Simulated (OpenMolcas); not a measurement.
# Nd²⁺ among point charges: CASSCF levels and susceptibility, part 2 of 2

How does a field of 6 point charges split the states of Nd²⁺, and what χT follows?

OpenMolcas 26.06; ANO-RCC-VTZP, DKH2, active space 4 electrons in 7 orbitals (4f), orbitals: highest spin of each parity. Surroundings: 6 point charges of -1 e arranged as an octahedron (Oh), 2.94 Å from the ion. Earlier steps stand in the parts before.

### Step 6. State interaction with spin-orbit coupling

File a.inp:

```
&RASSI
NrOfJobIphs=3 32 106 31
1 2 3 4 5 6 7 8 9 10 11 12 13 14 15 16 17 18 19 20 21 22 23 24 25 26 27
28 29 30 31 32
1 2 3 4 5 6 7 8 9 10 11 12 13 14 15 16 17 18 19 20 21 22 23 24 25 26 27
28 29 30 31 32 33 34 35 36 37 38 39 40 41 42 43 44 45 46 47 48 49 50 51
52 53 54 55 56 57 58 59 60 61 62 63 64 65 66 67 68 69 70 71 72 73 74 75
76 77 78 79 80 81 82 83 84 85 86 87 88 89 90 91 92 93 94 95 96 97 98 99
100 101 102 103 104 105 106
1 2 3 4 5 6 7 8 9 10 11 12 13 14 15 16 17 18 19 20 21 22 23 24 25 26 27
28 29 30 31
IphNames
JOB001
JOB002
JOB003
EJob
SpinOrbit
DIPRint=1.0
SOCoupling=1000.0
Subsets=2
Property=9
'ANGMOM' 1 'ANGMOM' 2 'ANGMOM' 3 'MLTPL  1' 1 'MLTPL  1' 2 'MLTPL  1' 3
'AMFI' 1 'AMFI' 2 'AMFI' 3
SOProperty=3
'ANGMOM' 1 'ANGMOM' 2 'ANGMOM' 3
```

The program printed:

```text
SPIN-FREE ENERGIES:
  (Shifted by EMIN (a.u.) =      -9617.6299062959)

 SF State       Relative EMIN(au)   Rel lowest level(eV)    D:o, cm**(-1)      L_eff

     1             0.0000000000        0.0000000000              0.0000         6.0
     2             0.0000909852        0.0024758332             19.9689         6.0
     3             0.0000909852        0.0024758332             19.9689         6.0
     4             0.0000909852        0.0024758332             19.9689         6.0
     5             0.0001615361        0.0043956222             35.4531         6.0
     6             0.0001615361        0.0043956222             35.4531         6.0
     7             0.0001615361        0.0043956222             35.4531         6.0
     8             0.0007165668        0.0194987771            157.2682         6.0
     9             0.0007183282        0.0195467074            157.6548         6.0
    10             0.0007183282        0.0195467074            157.6548         6.0
    11             0.0007183282        0.0195467074            157.6548         6.0
    12             0.0007190567        0.0195665299            157.8147         6.0
    13             0.0007190567        0.0195665299            157.8147         6.0
    14             0.0601904579        1.6378657987          13210.2786         3.0
    15             0.0606957087        1.6516143721          13321.1683         3.0
    16             0.0606957087        1.6516143721          13321.1683         3.0
    17             0.0606957087        1.6516143721          13321.1683         3.0
    18             0.0608096305        1.6547143444          13346.1712         0.0
    19             0.0612013490        1.6653735451          13432.1435         3.0
    20             0.0612013490        1.6653735451          13432.1435         3.0
    21             0.0612013490        1.6653735451          13432.1435         3.0
    33             0.0717696782        1.9529524349          15751.6237         7.0
    34             0.0717696782        1.9529524349          15751.6237         7.0
    35             0.0717696782        1.9529524349          15751.6237         7.0
    36             0.0717900303        1.9535062427          15756.0904         7.0
    37             0.0717900303        1.9535062427          15756.0904         7.0
    38             0.0717900303        1.9535062427          15756.0904         7.0
    39             0.0719274630        1.9572459760          15786.2534         7.0
    40             0.0719809090        1.9587003159          15797.9835         7.0
    41             0.0719809090        1.9587003159          15797.9835         7.0
    42             0.0719809090        1.9587003159          15797.9835         7.0
    43             0.0720078435        1.9594332422          15803.8949         7.0
    44             0.0720078435        1.9594332422          15803.8949         7.0
    45             0.0720449708        1.9604435280          15812.0434         7.0
    46             0.0720449708        1.9604435280          15812.0434         7.0
    47             0.0720449708        1.9604435280          15812.0434         7.0
    48             0.0913190054        2.4849167267          20042.2050         5.0
    49             0.0913190054        2.4849167267          20042.2050         5.0
    50             0.0913190054        2.4849167267          20042.2050         5.0
    51             0.0914433247        2.4882996293          20069.4900         5.0
Eigenvalues of complex Hamiltonian:
   -----------------------------------
  (Shifted by EMIN (a.u.) =      -9617.6299062959)

 SO State       Relative EMIN(au)   Rel lowest level(eV)    D:o, cm**(-1)     J-value

     1            -0.0149547368        0.0000000001              0.0000         3.0
     2            -0.0149547368        0.0000000000              0.0000         3.4
     3            -0.0149547368        0.0000000000              0.0000         3.1
     4            -0.0146013729        0.0096155215             77.5544         3.5
     5            -0.0146013729        0.0096155214             77.5544         2.8
     6            -0.0145243735        0.0117107817             94.4538         3.6
     7            -0.0145243735        0.0117107816             94.4538         3.3
     8            -0.0145243735        0.0117107815             94.4538         2.7
     9            -0.0144166301        0.0146426286            118.1008         3.2
    10            -0.0093512552        0.1524785029           1229.8221         3.6
    11            -0.0093512552        0.1524785030           1229.8221         4.2
    12            -0.0093512552        0.1524785030           1229.8221         4.2
    13            -0.0093070119        0.1536824243           1239.5323         4.0
    14            -0.0093070119        0.1536824244           1239.5323         4.0
    15            -0.0091890893        0.1568912607           1265.4134         4.6
    16            -0.0091890893        0.1568912607           1265.4134         3.7
    17            -0.0091890893        0.1568912607           1265.4134         3.7
    18            -0.0090973922        0.1593864652           1285.5385         4.8
    19            -0.0090973922        0.1593864652           1285.5385         3.6
    20            -0.0090973922        0.1593864651           1285.5385         3.6
    21            -0.0032688396        0.3179894610           2564.7580         4.8
    22            -0.0032310166        0.3190186794           2573.0592         4.9
    23            -0.0032310166        0.3190186795           2573.0592         4.6
    24            -0.0032310166        0.3190186795           2573.0592         4.9
    25            -0.0031871844        0.3202114119           2582.6792         4.4
    26            -0.0031871844        0.3202114119           2582.6792         4.4
    27            -0.0031871844        0.3202114119           2582.6792         5.5
    28            -0.0030857373        0.3229719296           2604.9443         4.8
    29            -0.0030221821        0.3247013556           2618.8931         5.7
    30            -0.0030221821        0.3247013555           2618.8930         5.5
    31            -0.0030221821        0.3247013556           2618.8931         2.7
    32            -0.0030072367        0.3251080405           2622.1732         4.0
    33            -0.0030072367        0.3251080406           2622.1732         5.6
    34             0.0032870001        0.4963829492           4003.5985         5.5
    35             0.0032870001        0.4963829492           4003.5985         5.4
    36             0.0032870001        0.4963829493           4003.5985         6.0
    37             0.0033476957        0.4980345599           4016.9196         5.8
    38             0.0033476957        0.4980345598           4016.9196         5.4
    39             0.0033842683        0.4990297504           4024.9464         6.2
    40             0.0033842683        0.4990297503           4024.9464         5.8
    41             0.0033842683        0.4990297504           4024.9464         4.7
Weights of the five most important spin-orbit-free states for each spin-orbit state.

 SO State  Total energy (au)           Spin-free states, spin, and weights
 -------------------------------------------------------------------------------------------------------
    1        -0.014955       7 2.0  0.2041    2 2.0  0.1856    1 2.0  0.1685    4 2.0  0.1431    3 2.0  0.1062
    2        -0.014955       4 2.0  0.1840    1 2.0  0.1685    3 2.0  0.1602    5 2.0  0.1531    6 2.0  0.1464
    3        -0.014955       3 2.0  0.1685    1 2.0  0.1685    2 2.0  0.1586    5 2.0  0.1433    6 2.0  0.1421
    4        -0.014601      10 2.0  0.1488    4 2.0  0.1486    8 2.0  0.1445   11 2.0  0.1195    1 2.0  0.1123
    5        -0.014601       9 2.0  0.1782    8 2.0  0.1445    3 2.0  0.1179    2 2.0  0.1130    1 2.0  0.1123
    6        -0.014524      11 2.0  0.2258   13 2.0  0.1507    8 2.0  0.1155    6 2.0  0.0999    7 2.0  0.0632
    7        -0.014524      10 2.0  0.1438   12 2.0  0.1297    8 2.0  0.1155    5 2.0  0.1111    9 2.0  0.0912
    8        -0.014524       9 2.0  0.1857   10 2.0  0.1248   12 2.0  0.1236    8 2.0  0.1155    6 2.0  0.0987
    9        -0.014417      13 2.0  0.2033   12 2.0  0.2033   11 2.0  0.1399    9 2.0  0.1399   10 2.0  0.1399
   10        -0.009351       4 2.0  0.2598    5 2.0  0.1604    7 2.0  0.1561    6 2.0  0.1165    9 2.0  0.1107
   11        -0.009351       2 2.0  0.1882    7 2.0  0.1605    6 2.0  0.1543    5 2.0  0.1182    3 2.0  0.0929
   12        -0.009351       3 2.0  0.2074    6 2.0  0.1622    5 2.0  0.1544    7 2.0  0.1164   11 2.0  0.0952
```

These steps: 63 s of run time, 1 thread, shared host.

States without spin-orbit coupling:

```tsv
state	degeneracy	E (cm-1)	free-ion L (%)
5A1	1	0	I (100)
5T1	3	20	I (100)
5T2	3	35	I (100)
quintet	6	158	I (100)
5A2	1	13210	F (100)
5T2	3	13321	F (100)
5A1	1	13346	S (100)
5T1	3	13432	F (100)
3T1	3	15752	K (100)
3T2	3	15756	K (100)
3A2	1	15786	K (100)
3T2	3	15798	K (100)
3E	2	15804	K (100)
3T1	3	15812	K (100)
3T1	3	20042	H (100)
3E	2	20069	H (100)
3T2	3	20237	H (100)
3T1	3	20295	H (100)
5A1	1	20769	G (100)
5T1	3	20856	G (100)
5E	2	20922	G (100)
5T2	3	21078	G (100)
3T2	3	21761	G (94)
3E	2	21831	G (81)
```

With spin-orbit coupling:

| E (cm-1) | Degeneracy | Label | 2S+1 | J | abs mJ (%) |
| --- | --- | --- | --- | --- | --- |
| 0.0 | 3 | T2 | 5 | 4.00 | 3 (58) |
| 77.6 | 2 | E | 5 | 4.00 | 2 (50) |
| 94.5 | 3 | T1 | 5 | 4.00 | 1 (58) |
| 118.0 | 1 | A1 | 5 | 4.00 | 0 (58) |
| 1230 | 3 | T1 | 5 | 5.00 | 3 (58) |
| 1240 | 2 | E | 5 | 5.00 | 2 (50) |
| 1265 | 3 | T2 | 5 | 5.00 | 2 (33) |
| 1286 | 3 | T1 | 5 | 5.00 | 5 (35) |
| 2565 | 1 | A1 | 5 | 6.00 | 4 (87) |
| 2573 | 3 | T1 | 5 | 6.00 | 4 (33) |
| 2583 | 3 | T2 | 5 | 6.00 | 5 (38) |
| 2605 | 1 | A2 | 5 | 6.00 | 2 (69) |
| 2619 | 3 | T2 | 5 | 6.00 | 1 (54) |
| 2622 | 2 | E | 5 | 6.00 | 0 (44) |
| 4004 | 3 | T1 | 5 | 7.00 | 5 (55) |
| 4017 | 2 | E | 5 | 7.00 | 4 (50) |
| 4025 | 3 | T2 | 5 | 7.00 | 3 (49) |
| 4039 | 1 | A2 | 5 | 7.00 | 2 (54) |
| 4077 | 3 | T2 | 5 | 7.00 | 7 (32) |
| 4082 | 3 | T1 | 5 | 7.00 | 7 (34) |
| 5512 | 3 | T2 | 5 | 8.00 | 5 (52) |
| 5517 | 2 | E | 5 | 8.00 | 6 (49) |
| 5545 | 3 | T1 | 5 | 8.00 | 4 (33) |
| 5554 | 3 | T2 | 5 | 8.00 | 7 (37) |

The table of states holds 24 of 69 computed; the rest, higher up, is left out.

Powder χT (cm³ K/mol): 0.58 at 2 K, 0.59 at 5 K, 0.62 at 10 K, 0.68 at 20 K, 0.81 at 50 K, 0.90 at 100 K, 0.95 at 150 K, 0.97 at 200 K, 1.00 at 250 K, 1.03 at 300 K.

Stevens parameters of the J = 4 multiplet, 118 cm⁻¹ wide (cm⁻¹): B40 = 3.833e-02, B44 = 1.917e-01, B60 = 8.089e-05, B64 = -1.708e-03.

Orbitals of the lowest block (energies include the constant potential of the surroundings):

```tsv
shell	space	energy (hartree)	mean occupation	⟨r²⟩ (bohr²)
1s	inactive	-1606.6507	2.000	0.000726
2s	inactive	-263.5876	2.000	0.0119
2p	inactive	-235.7550	6.000	0.00957
3s	inactive	-58.4445	2.000	0.0804
3p	inactive	-49.4215	6.000	0.0804
3d	inactive	-36.7095	10.000	0.0684
4s	inactive	-11.8825	2.000	0.417
4p	inactive	-8.8186	6.000	0.470
4d	inactive	-4.3044	10.000	0.584
4f	RAS2		4.000	1.36
5s	inactive	-1.2314	2.000	2.53
5p	inactive	-0.4007	6.000	3.40
```

### Step 7. What came out

This closing draws on all 2 parts.

```
                                            quantity                            value
                                              method                           CASSCF
                              spin-free ground state  5A1, 1-fold in its orbital part
first state of the same spin within the active space                   5T1 at 20 cm⁻¹
                                        lowest level                        3-fold T2
                                          next level                        77.6 cm⁻¹
                                         χT at 300 K                   1.03 cm³ K/mol
                           effective moment at 300 K                          2.87 μB
```

In words: The spin-free ground state (5A1) comes to 100 % from free-ion I terms and keeps the highest spin of the shell. The triplets, singlets rest on orbitals optimised for another spin in at least one step, which raises them against the optimised states. Not all states of the active space went into the spin-orbit step. High states of lower spin are left out of the spin-orbit mixing, and CASSCF puts spin-flip levels too high. Point charges carry no covalency, so the field is a model and not that of real ligands.

Run time: the OpenMolcas run behind this took 63 s (wall time) on one thread (processor not recorded). Command: `OMP_NUM_THREADS=1 MOLCAS_MEM=2252 MOLCAS_PROJECT=a pymolcas a.inp > a.log`.
